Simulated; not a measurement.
# Si: a stacking-fault curve, part 2 of 2

This session takes Si and sets out to slide the crystal rigidly across a (0 1 1) plane.

DFT r2SCAN, scalar-relativistic, plane waves, PAW.

### 6 At f = 0.667

input.yaml

```yaml
crystal:
  lattice:
    - [-3.3236145453, 3.3236145453, -3.3236145453]
    - [-3.3236145453, -3.3236145453, 3.3236145453]
    - [0.0, 11.0789367253, 2.2155214559]
  atoms:
    - { symbol: Si, position: [0.2985702552, 1.500030093, 0.9010498259] }
    - { symbol: Si, position: [0.1319202552, 0.666680093, 0.4010498259] }
    - { symbol: Si, position: [0.216431655, 0.9849679968, 0.05035] }
    - { symbol: Si, position: [0.383081655, 0.8183179968, 0.55035] }
    - { symbol: Si, position: [0.016168403, 0.7824319452, 0.9496501741] }
    - { symbol: Si, position: [-0.150481597, 0.9490819452, 0.4496501741] }
    - { symbol: Si, position: [0.1678063068, 1.033593345, 0.80035] }
    - { symbol: Si, position: [0.0011563068, 0.200243345, 0.30035] }
    - { symbol: Si, position: [0.4675930548, 0.733806597, 0.1996501741] }
    - { symbol: Si, position: [-0.3657569452, 0.567156597, 0.6996501741] }
    - { symbol: Si, position: [0.216431655, 0.5821686932, 0.05035] }
    - { symbol: Si, position: [0.383081655, 0.4155186932, 0.55035] }
    - { symbol: Si, position: [0.749994907, 0.4514047448, 0.1510498259] }
    - { symbol: Si, position: [-0.083355093, 1.2847547448, 0.6510498259] }
    - { symbol: Si, position: [-0.2349929968, 1.033593345, 0.80035] }
    - { symbol: Si, position: [0.5983570032, 1.200243345, 0.30035] }
basis:
  ecutwfc: 500
kpoints:
  mp_grid: { grid: [7, 7, 4] }
hamiltonian:
  xc: r2scan
scf:
  occupations: { method: gaussian, width: 0.15 }
output:
  forces: true
  stress: true
  eigenvalues: true
```

Command:

```
> dft run input.yaml --threads 2 --pin off --max-ram 5120MiB --backend cpu --events-out ev --progress --plain --runs-dir out
```

The program printed:

```text
Warning: RAYON_NUM_THREADS=2 ignored (pool sized by the plan → 2); use --threads N
Engine: dft, aarch64-unknown-linux-gnu
Pseudopotentials: kind: paw
Pseudopotential: Si, paw, valence charge 4, recommended cutoff 500 eV (meta_gga), Si.paw
Functional definition: r2SCAN
  parameter k0 = 0.174
  parameter k1 = 0.065
  parameter a1 = 4.9479
  exchange = r2scan_x(k0 = k0, k1 = k1, a1 = a1)
  correlation = r2scan_c
Crystal: 16 atoms, lattice volume = 293.712 Å³
Basis set: ecut = 500 eV, 7453 PW (Γ), exchange–correlation on 180×180×360 points (64 copies of the dense FFT grid, shifted against one another)
Bands: 48, of which v1, the nominal top of the filled ones, is band 32 counted from 1 (31 counted from 0)
Symmetry: 1 space group operations
Space group: P1 (ITA 1), of the structure as read, at distance tolerance 6.6e-5 Å
k-points: 99 of 196 (time reversal used)
Non-local potential: Si, projectors of the file, l = 0: 2, l = 1: 2, l = 2: 2
PAW form: soft (Blöchl's): semilocal exchange-correlation on the pseudo side does not see the compensation charge
PAW frozen core: Si, regenerated for the run's functional (the file was generated under x = pbe(κ = 0.804, μ = 0.2195149727645171), c = pbe(β = 0.06672455060314922))
PAW one-centre angular grid: Si, 302 points (default); XC on 160 Gauss nodes
Initial density: superposition of atomic densities (neutral atoms: chi_scale 0, normalization atom), corrected by the library's trained network
Initial wavefunctions: pseudopotential atomic-orbital guess
Functional: x = r2scan, c = r2scan; τ floored in thin density (d = 2e-4 eV/Å³)
SCF iter   1: F=—  HF=-10198.994455 eV  |F-HF|=—  |Δ(HF+E_count)|=         —  Δρ=6.77e-3  dr2=3.38e-1  dr2_τ=2.13e-1  ethr=1.77e-3  ⟨swp⟩=9.6  Hψ=27652  notcnv=0
preconditioner: auto → Kerker (q_TF=auto, 2.116 Å⁻¹)  [metal: Δε(μ)=0.007 eV  Ē_g=8.177 eV  σ=0.150 eV  W_gap=0.03  n_scr=42 (ndim 8)  ℏωp=17.3 eV  f_vac=0.000  D(μ)=3.39/eV (n_scr^D=16)]
SCF iter   2: F=—  HF=-10199.105488 eV  |F-HF|=—  |Δ(HF+E_count)|=   1.11e-1  Δρ=4.15e-3  dr2=1.10e-1  dr2_τ=3.18e-4  ethr=5.27e-4  ⟨swp⟩=2.4  Hψ=8798  notcnv=0  defer=177
SCF iter   3: F=—  HF=-10199.095583 eV  |F-HF|=—  |Δ(HF+E_count)|=   9.90e-3  Δρ=7.27e-4  dr2=5.03e-3  dr2_τ=1.93e-4  ethr=1.72e-4  ⟨swp⟩=2.9  Hψ=6019  notcnv=0  defer=177
SCF iter   4: F=—  HF=-10199.096053 eV  |F-HF|=—  |Δ(HF+E_count)|=   4.69e-4  Δρ=3.62e-4  dr2=8.94e-4  dr2_τ=2.95e-6  ethr=7.86e-6  ⟨swp⟩=2.1  Hψ=7026  notcnv=0  defer=177
SCF iter   5: F=—  HF=-10199.096201 eV  |F-HF|=—  |Δ(HF+E_count)|=   1.49e-4  Δρ=7.26e-5  dr2=4.88e-5  dr2_τ=5.10e-7  ethr=1.40e-6  ⟨swp⟩=3.0  Hψ=7350  notcnv=0  defer=177
SCF iter   6: F=—  HF=-10199.096202 eV  |F-HF|=—  |Δ(HF+E_count)|=   9.00e-7  Δρ=2.24e-5  dr2=3.43e-6  dr2_τ=2.36e-8  ethr=7.63e-8  ⟨swp⟩=2.3  Hψ=7977  notcnv=0  defer=843
SCF iter   7: F=—  HF=-10199.096203 eV  |F-HF|=—  |Δ(HF+E_count)|=   6.07e-7  Δρ=5.03e-6  dr2=1.63e-7  dr2_τ=1.28e-9  ethr=5.36e-9  ⟨swp⟩=3.0  Hψ=7473  notcnv=0  defer=843
SCF iter   8: F=-10199.096203 eV  HF=-10199.096203 eV  |F-HF|=1.08e-9  |Δ(HF+E_count)|=   5.34e-8  Δρ=1.40e-6  dr2=1.46e-8  dr2_τ=1.10e-10  ethr=1.56e-10  ⟨swp⟩=12.5  Hψ=26445  notcnv=0
SCF 1 converged in 8 iterations: F = -10199.096203 eV  dr2 = 1.46e-8
SCF converged after 8 iterations
Free energy (F): -10199.096203 eV
Harris-Foulkes:  -10199.096203 eV  (|F-HF|=1.08e-9)
Internal energy: -10199.056461 eV  (E = F + TS)
E sigma→0 (E₀):  -10199.076332 eV
Entropy (-TS):   -0.039742 eV (-2.484 meV/atom)
Fermi energy:    7.127448 eV
--- Per-component energies (eV) ---
  E_band       = 105.652254
  E_kinetic    = 669.747411
  E_local      = -418.211331  (includes V_loc(G=0)·N_el)
  E_nonlocal   = 425.100877
  E_hartree    = 123.029030
  E_xc         = -833.545738
  E_vxc        = -808.952383  (∫ρ·V_xc dr)
  E_paw        = -8313.384791  (= ΣΔE_a)
  E_vpaw       = -40.241530  (= ΣTr[D̂ρ^β])
  E_aug_tail   = 0.000076  (compensation charges beyond the density's cutoff)
  E_vtau       = 32.151151  (kinetic-family band-sum trace: ∫τ·v_τ [+ j·A + Jᵃ·Aᵃ] dr)
  E_ewald      = -1850.569068
  E_core_change = -1.222928  (= ΣΔE_core)
  E_smearing   = -0.039742  (= −TS)
  E_closure    = 0.000000  (closes the sum)
  Σ components = -10199.096203   (vs F -10199.096203, Δ=0.00e0)
--- Forces (eV/Å), atoms counted from 1 ---
  atom   1  Si     0.47400745   -46.69916744   -37.56256229
  atom   2  Si     0.09720176     0.27435174     0.07050761
  atom   3  Si   -13.67805518    11.10669183     2.93092163
  atom   4  Si     0.11690104    -0.16912160     0.17561951
  atom   5  Si    12.97754242   -11.70689462    -2.14315420
  atom   6  Si     0.20714173    -0.06331212    -0.20648291
  atom   7  Si     0.28799063    -0.78640092    -0.53082098
  atom   8  Si    -0.44697185     0.24719314     0.08345346
  atom   9  Si    -0.18418998     0.27246942    -0.33705073
  atom  10  Si    -0.17646914     0.03517224    -0.15379513
  atom  11  Si    -0.19817817    47.42930557    36.79688220
  atom  12  Si     0.11979037     0.02202267     0.06214477
  atom  13  Si     0.30434626    -0.17808189     0.45384750
  atom  14  Si    -0.15161765     0.18301527     0.18634757
  atom  15  Si     0.04373288     0.25851502     0.43653062
  atom  16  Si     0.20682913    -0.22579049    -0.26237250
  max |Σ_I F_I| component: 3.22e-5 eV/Å
--- Stress (GPa, compression-positive) ---
        9.142969      -8.874942      -2.462538
       -8.874942      36.655230      23.876306
       -2.462538      23.876306      18.135473
  P = ⅓ Tr σ = 21.3112 GPa (213.112 kbar)
--- Band table (eV; the first three rows and the last of 99) ---
  k-point 0: bands = ["-7.0776", "-5.2086", "-4.3351", "-2.8052", "-2.1916", "-1.7561", "-1.6890", "-1.0739", "-0.9188", "-0.0408", "0.1573", "0.1986", "0.4602", "1.2275", "1.3970", "1.9993", "2.1504", "2.3272", "2.6664", "3.2280", "3.5856", "3.6328", "3.7056", "4.1999", "4.5609", "4.7976", "5.0708", "5.2523", "5.6648", "6.0514", "6.1340", "6.8096", "7.8801", "8.5290", "8.8054", "9.2083", "9.3795", "9.7625", "9.8744", "10.3546", "10.4992", "10.6673", "10.7868", "11.1856", "11.3913", "11.6110", "11.7549", "11.9016"]
  k-point 1: bands = ["-7.0606", "-5.3841", "-4.0251", "-2.8206", "-2.3206", "-1.7751", "-1.6749", "-1.2064", "-0.7629", "-0.2653", "-0.0408", "0.3082", "0.5752", "1.2976", "1.5378", "1.9636", "2.2124", "2.4190", "2.6197", "3.0231", "3.4228", "3.5980", "3.9670", "4.3268", "4.6125", "4.7299", "5.0577", "5.5588", "5.7312", "6.0129", "6.3024", "6.7106", "7.5887", "8.0913", "8.6178", "8.8075", "9.4182", "9.8269", "9.9603", "10.0569", "10.4487", "10.7357", "10.8556", "11.1336", "11.3555", "11.6904", "11.8593", "12.1948"]
  k-point 2: bands = ["-7.0427", "-5.5125", "-3.7036", "-2.8351", "-2.5321", "-1.8396", "-1.6077", "-1.2615", "-0.5753", "-0.5055", "-0.1635", "0.3144", "0.6594", "1.4313", "1.6185", "1.9534", "2.0770", "2.4553", "2.7408", "3.0997", "3.2500", "3.4910", "4.0725", "4.2109", "4.8278", "5.0342", "5.2019", "5.2596", "5.7995", "6.2299", "6.2710", "6.7350", "7.3550", "7.9085", "8.2298", "8.5682", "9.3231", "9.6453", "9.8142", "10.0972", "10.4241", "10.5450", "10.8472", "11.3746", "11.5159", "11.8093", "12.3147", "12.5183"]
  k-point 98: bands = ["-6.8568", "-4.7229", "-3.9765", "-3.4719", "-2.7962", "-2.6172", "-2.3726", "-1.6936", "-0.7871", "-0.5399", "-0.0498", "0.2400", "0.8520", "1.4676", "1.8976", "2.2641", "2.7860", "2.9540", "3.3422", "3.5062", "4.1026", "4.1490", "4.5794", "4.7319", "5.0563", "5.2523", "5.4282", "5.6265", "5.9206", "6.0851", "6.5333", "6.9851", "7.5605", "7.8570", "8.0342", "8.6139", "8.7877", "9.0340", "9.3834", "9.5860", "9.7209", "10.2302", "10.4999", "10.7770", "10.9458", "11.0313", "11.3069", "11.6414"]
```

Wall time 2 min (2 threads of Arm Neoverse V2, shared host); peak memory 1.9 GiB.

### 7 Point f = 0.833

input.yaml

```yaml
crystal:
  lattice:
    - [-3.3236145453, 3.3236145453, -3.3236145453]
    - [-3.3236145453, -3.3236145453, 3.3236145453]
    - [0.0, 12.1863650918, 1.1080930894]
  atoms:
    - { symbol: Si, position: [0.1484553542, 1.650144994, 0.9010498259] }
    - { symbol: Si, position: [0.0651053542, 0.733494994, 0.4010498259] }
    - { symbol: Si, position: [0.208043345, 0.9933563068, 0.05035] }
    - { symbol: Si, position: [0.291393345, 0.9100063068, 0.55035] }
    - { symbol: Si, position: [-0.142043316, 0.9406436642, 0.9496501741] }
    - { symbol: Si, position: [-0.225393316, 1.0239936642, 0.4496501741] }
    - { symbol: Si, position: [0.0344679968, 1.166931655, 0.80035] }
    - { symbol: Si, position: [-0.0488820032, 0.250281655, 0.30035] }
    - { symbol: Si, position: [0.4343313358, 0.767068316, 0.1996501741] }
    - { symbol: Si, position: [-0.4823186642, 0.683718316, 0.6996501741] }
    - { symbol: Si, position: [0.208043345, 0.5905570032, 0.05035] }
    - { symbol: Si, position: [0.291393345, 0.5072070032, 0.55035] }
    - { symbol: Si, position: [0.724830006, 0.4765696458, 0.1510498259] }
    - { symbol: Si, position: [-0.191819994, 1.3932196458, 0.6510498259] }
    - { symbol: Si, position: [-0.3683313068, 1.166931655, 0.80035] }
    - { symbol: Si, position: [0.5483186932, 1.250281655, 0.30035] }
basis:
  ecutwfc: 500
kpoints:
  mp_grid: { grid: [7, 7, 4] }
hamiltonian:
  xc: r2scan
scf:
  occupations: { method: gaussian, width: 0.15 }
output:
  forces: true
  stress: true
  eigenvalues: true
```

Command:

```
> dft run input.yaml --threads 2 --pin off --max-ram 5120MiB --backend cpu --events-out ev --progress --plain --runs-dir out
```

The program printed:

```text
Warning: RAYON_NUM_THREADS=2 ignored (pool sized by the plan → 2); use --threads N
[... 9 set-up lines as earlier in the session ...]
Crystal: 16 atoms, lattice volume = 293.712 Å³
Basis set: ecut = 500 eV, 7473 PW (Γ), exchange–correlation on 180×180×360 points (64 copies of the dense FFT grid, shifted against one another)
Bands: 48, of which v1, the nominal top of the filled ones, is band 32 counted from 1 (31 counted from 0)
[... 2 set-up lines as earlier in the session ...]
k-points: 99 of 196 (time reversal used)
[... 7 set-up lines as earlier in the session ...]
SCF iter   1: F=—  HF=-10216.456748 eV  |F-HF|=—  |Δ(HF+E_count)|=         —  Δρ=4.91e-3  dr2=7.16e-2  dr2_τ=1.04e-1  ethr=1.77e-3  ⟨swp⟩=8.5  Hψ=25315  notcnv=0
preconditioner: auto → Kerker (q_TF=auto, 2.116 Å⁻¹)  [metal: Δε(μ)=0.018 eV  Ē_g=8.101 eV  σ=0.150 eV  W_gap=0.07  n_scr=42 (ndim 8)  ℏωp=17.3 eV  f_vac=0.000  D(μ)=4.30/eV (n_scr^D=22)]
SCF iter   2: F=—  HF=-10216.607820 eV  |F-HF|=—  |Δ(HF+E_count)|=   1.51e-1  Δρ=3.32e-3  dr2=3.04e-2  dr2_τ=8.37e-5  ethr=1.12e-4  ⟨swp⟩=2.0  Hψ=8717  notcnv=0  defer=1
SCF iter   3: F=—  HF=-10216.606326 eV  |F-HF|=—  |Δ(HF+E_count)|=   1.49e-3  Δρ=3.94e-4  dr2=7.63e-4  dr2_τ=5.53e-5  ethr=4.75e-5  ⟨swp⟩=2.6  Hψ=7276  notcnv=0  defer=1
SCF iter   4: F=—  HF=-10216.606730 eV  |F-HF|=—  |Δ(HF+E_count)|=   4.04e-4  Δρ=2.11e-4  dr2=1.74e-4  dr2_τ=1.04e-6  ethr=1.19e-6  ⟨swp⟩=2.9  Hψ=7399  notcnv=0  defer=1
SCF iter   5: F=—  HF=-10216.606822 eV  |F-HF|=—  |Δ(HF+E_count)|=   9.17e-5  Δρ=3.93e-5  dr2=8.57e-6  dr2_τ=5.16e-8  ethr=2.72e-7  ⟨swp⟩=2.0  Hψ=7112  notcnv=0  defer=1
SCF iter   6: F=—  HF=-10216.606824 eV  |F-HF|=—  |Δ(HF+E_count)|=   2.17e-6  Δρ=9.69e-6  dr2=6.12e-7  dr2_τ=3.79e-9  ethr=1.34e-8  ⟨swp⟩=2.8  Hψ=7868  notcnv=0  defer=1
SCF iter   7: F=-10216.606824 eV  HF=-10216.606824 eV  |F-HF|=2.38e-9  |Δ(HF+E_count)|=   1.32e-7  Δρ=2.23e-6  dr2=2.11e-8  dr2_τ=1.14e-10  ethr=1.56e-10  ⟨swp⟩=12.6  Hψ=25981  notcnv=0
SCF 1 converged in 7 iterations: F = -10216.606824 eV  dr2 = 2.11e-8
SCF converged after 7 iterations
Free energy (F): -10216.606824 eV
Harris-Foulkes:  -10216.606824 eV  (|F-HF|=2.38e-9)
Internal energy: -10216.557902 eV  (E = F + TS)
E sigma→0 (E₀):  -10216.582363 eV
Entropy (-TS):   -0.048922 eV (-3.058 meV/atom)
Fermi energy:    7.347716 eV
--- Per-component energies (eV) ---
  E_band       = 115.475249
  E_kinetic    = 648.632526
  E_local      = -305.568258  (includes V_loc(G=0)·N_el)
  E_nonlocal   = 401.342560
  E_hartree    = 87.203286
  E_xc         = -824.942094
  E_vxc        = -797.802035  (∫ρ·V_xc dr)
  E_paw        = -8309.508816  (= ΣΔE_a)
  E_vpaw       = -37.209673  (= ΣTr[D̂ρ^β])
  E_aug_tail   = 0.000076  (compensation charges beyond the density's cutoff)
  E_vtau       = 31.674116  (kinetic-family band-sum trace: ∫τ·v_τ [+ j·A + Jᵃ·Aᵃ] dr)
  E_ewald      = -1912.494256
  E_core_change = -1.222928  (= ΣΔE_core)
  E_smearing   = -0.048922  (= −TS)
  E_closure    = -0.000000  (closes the sum)
  Σ components = -10216.606824   (vs F -10216.606824, Δ=0.00e0)
--- Forces (eV/Å), atoms counted from 1 ---
  atom   1  Si     5.17814997    -4.88282522    -4.43337560
  atom   2  Si     0.11412816     0.13644705     0.06826927
  atom   3  Si    -6.46789031     2.74202762     4.72943774
  atom   4  Si    -0.09806952    -0.23658461    -0.07250514
  atom   5  Si     0.05516372    -0.19694284     1.15970308
  atom   6  Si     0.17096636    -0.21415228    -0.16084119
  atom   7  Si     0.10191944     0.20222599    -0.11332953
  atom   8  Si     0.07540336     0.24599590    -0.00426702
  atom   9  Si    -0.27831698    -0.43114408    -0.02890546
  atom  10  Si    -0.13257900    -0.25483590    -0.16510509
  atom  11  Si     0.43439785     2.32891030    -1.08688897
  atom  12  Si     0.16586302     0.22430826     0.11611093
  atom  13  Si     0.49817966     0.46246265    -0.76774051
  atom  14  Si    -0.15426884     0.16811809    -0.03061867
  atom  15  Si     0.22241335    -0.03004937     0.76476030
  atom  16  Si     0.11456149    -0.26397497     0.02530551
  max |Σ_I F_I| component: 2.17e-5 eV/Å
--- Stress (GPa, compression-positive) ---
        5.201444      -2.700255      -2.810386
       -2.700255       3.725095       3.421059
       -2.810386       3.421059      -0.752809
  P = ⅓ Tr σ = 2.7246 GPa (27.246 kbar)
--- Band table (eV; the first three rows and the last of 99) ---
  k-point 0: bands = ["-6.3307", "-4.8754", "-4.2880", "-2.4092", "-1.8344", "-1.5500", "-1.3028", "-0.9812", "-0.4792", "-0.1738", "0.1062", "0.3154", "0.6790", "1.0521", "1.6372", "2.0138", "2.3680", "2.3964", "2.9739", "3.2124", "3.4153", "3.5746", "3.6987", "4.1073", "4.2695", "5.0524", "5.4339", "5.8232", "6.0560", "6.3517", "6.6600", "6.9588", "7.0197", "7.5004", "8.8316", "9.3733", "9.5846", "9.8407", "10.1856", "10.2561", "10.6466", "10.9447", "11.1633", "11.3938", "11.4819", "11.8346", "12.0080", "12.0797"]
  k-point 1: bands = ["-6.2778", "-5.2055", "-3.8277", "-2.4242", "-1.7894", "-1.6900", "-1.5509", "-0.8430", "-0.6223", "-0.2211", "-0.0597", "0.3760", "0.9585", "1.1682", "1.7626", "1.9953", "2.3489", "2.4429", "2.7381", "2.9436", "3.4247", "3.7590", "4.0541", "4.1991", "4.5232", "4.7356", "5.0204", "5.7398", "5.9904", "6.3129", "6.6931", "7.1624", "7.5211", "7.5819", "8.3525", "9.1335", "9.5815", "9.8162", "10.0601", "10.5563", "10.7280", "10.8226", "11.1171", "11.2514", "11.3876", "11.6024", "11.9477", "12.2327"]
  k-point 2: bands = ["-6.2096", "-5.4276", "-3.3959", "-2.5079", "-1.9871", "-1.7323", "-1.5586", "-1.0565", "-0.3949", "-0.2938", "-0.1979", "0.3549", "1.1195", "1.4918", "1.7692", "1.9474", "2.2082", "2.5223", "2.7058", "2.9056", "3.1933", "3.8571", "4.0237", "4.3989", "4.7796", "4.9492", "5.1367", "5.3473", "5.6115", "6.2119", "6.3670", "7.4689", "7.7439", "7.9842", "8.3480", "9.0128", "9.4720", "9.8286", "9.9056", "10.2714", "10.6061", "10.7535", "10.9248", "11.1249", "11.3495", "11.9114", "12.0378", "12.2711"]
  k-point 98: bands = ["-5.8763", "-4.5947", "-3.8790", "-3.2266", "-2.6782", "-2.4814", "-2.1780", "-1.1879", "-0.6425", "-0.4544", "-0.1072", "0.3406", "0.8090", "1.6925", "2.1215", "2.5127", "2.7677", "3.3663", "3.4997", "3.8111", "4.2102", "4.3228", "4.5033", "4.7357", "4.8722", "5.1192", "5.4600", "5.6289", "5.9593", "6.3638", "6.5931", "7.2708", "7.5557", "7.9036", "8.3665", "8.4742", "8.9049", "9.2158", "9.3938", "9.6591", "10.1128", "10.3143", "10.5789", "10.7593", "10.9278", "11.0353", "11.3584", "11.5694"]
```

Wall time 1.9 min (2 threads of Arm Neoverse V2, shared host); peak memory 1.9 GiB.

### 8 The scan collected

Collected from the runs (energy zero: the undisturbed cell):

| f | γ (mJ/m²) | shear traction (GPa) |
| --- | --- | --- |
| 0.000 | 0 | 0.0 |
| 0.167 | 1991 | 6.3 |
| 0.500 | 14184 | -221.3 |
| 0.667 | 11791 | -69.3 |
| 0.833 | 2812 | -9.0 |

### 9 Results

What follows sums up all 2 parts.

```
                      quantity                     value
  highest fault energy sampled  14184 mJ/m² at f = 0.500
largest shear traction sampled                 221.3 GPa
```

**Reading.** The highest point computed is 14184 mJ/m², at f = 0.500; the true top can lie between points. The values are for rigid blocks: relaxation normal to the plane would bring them down. Where forces pass 15 eV/Å atoms stand far too close, the PAW spheres overlap strongly and those numbers are rough.
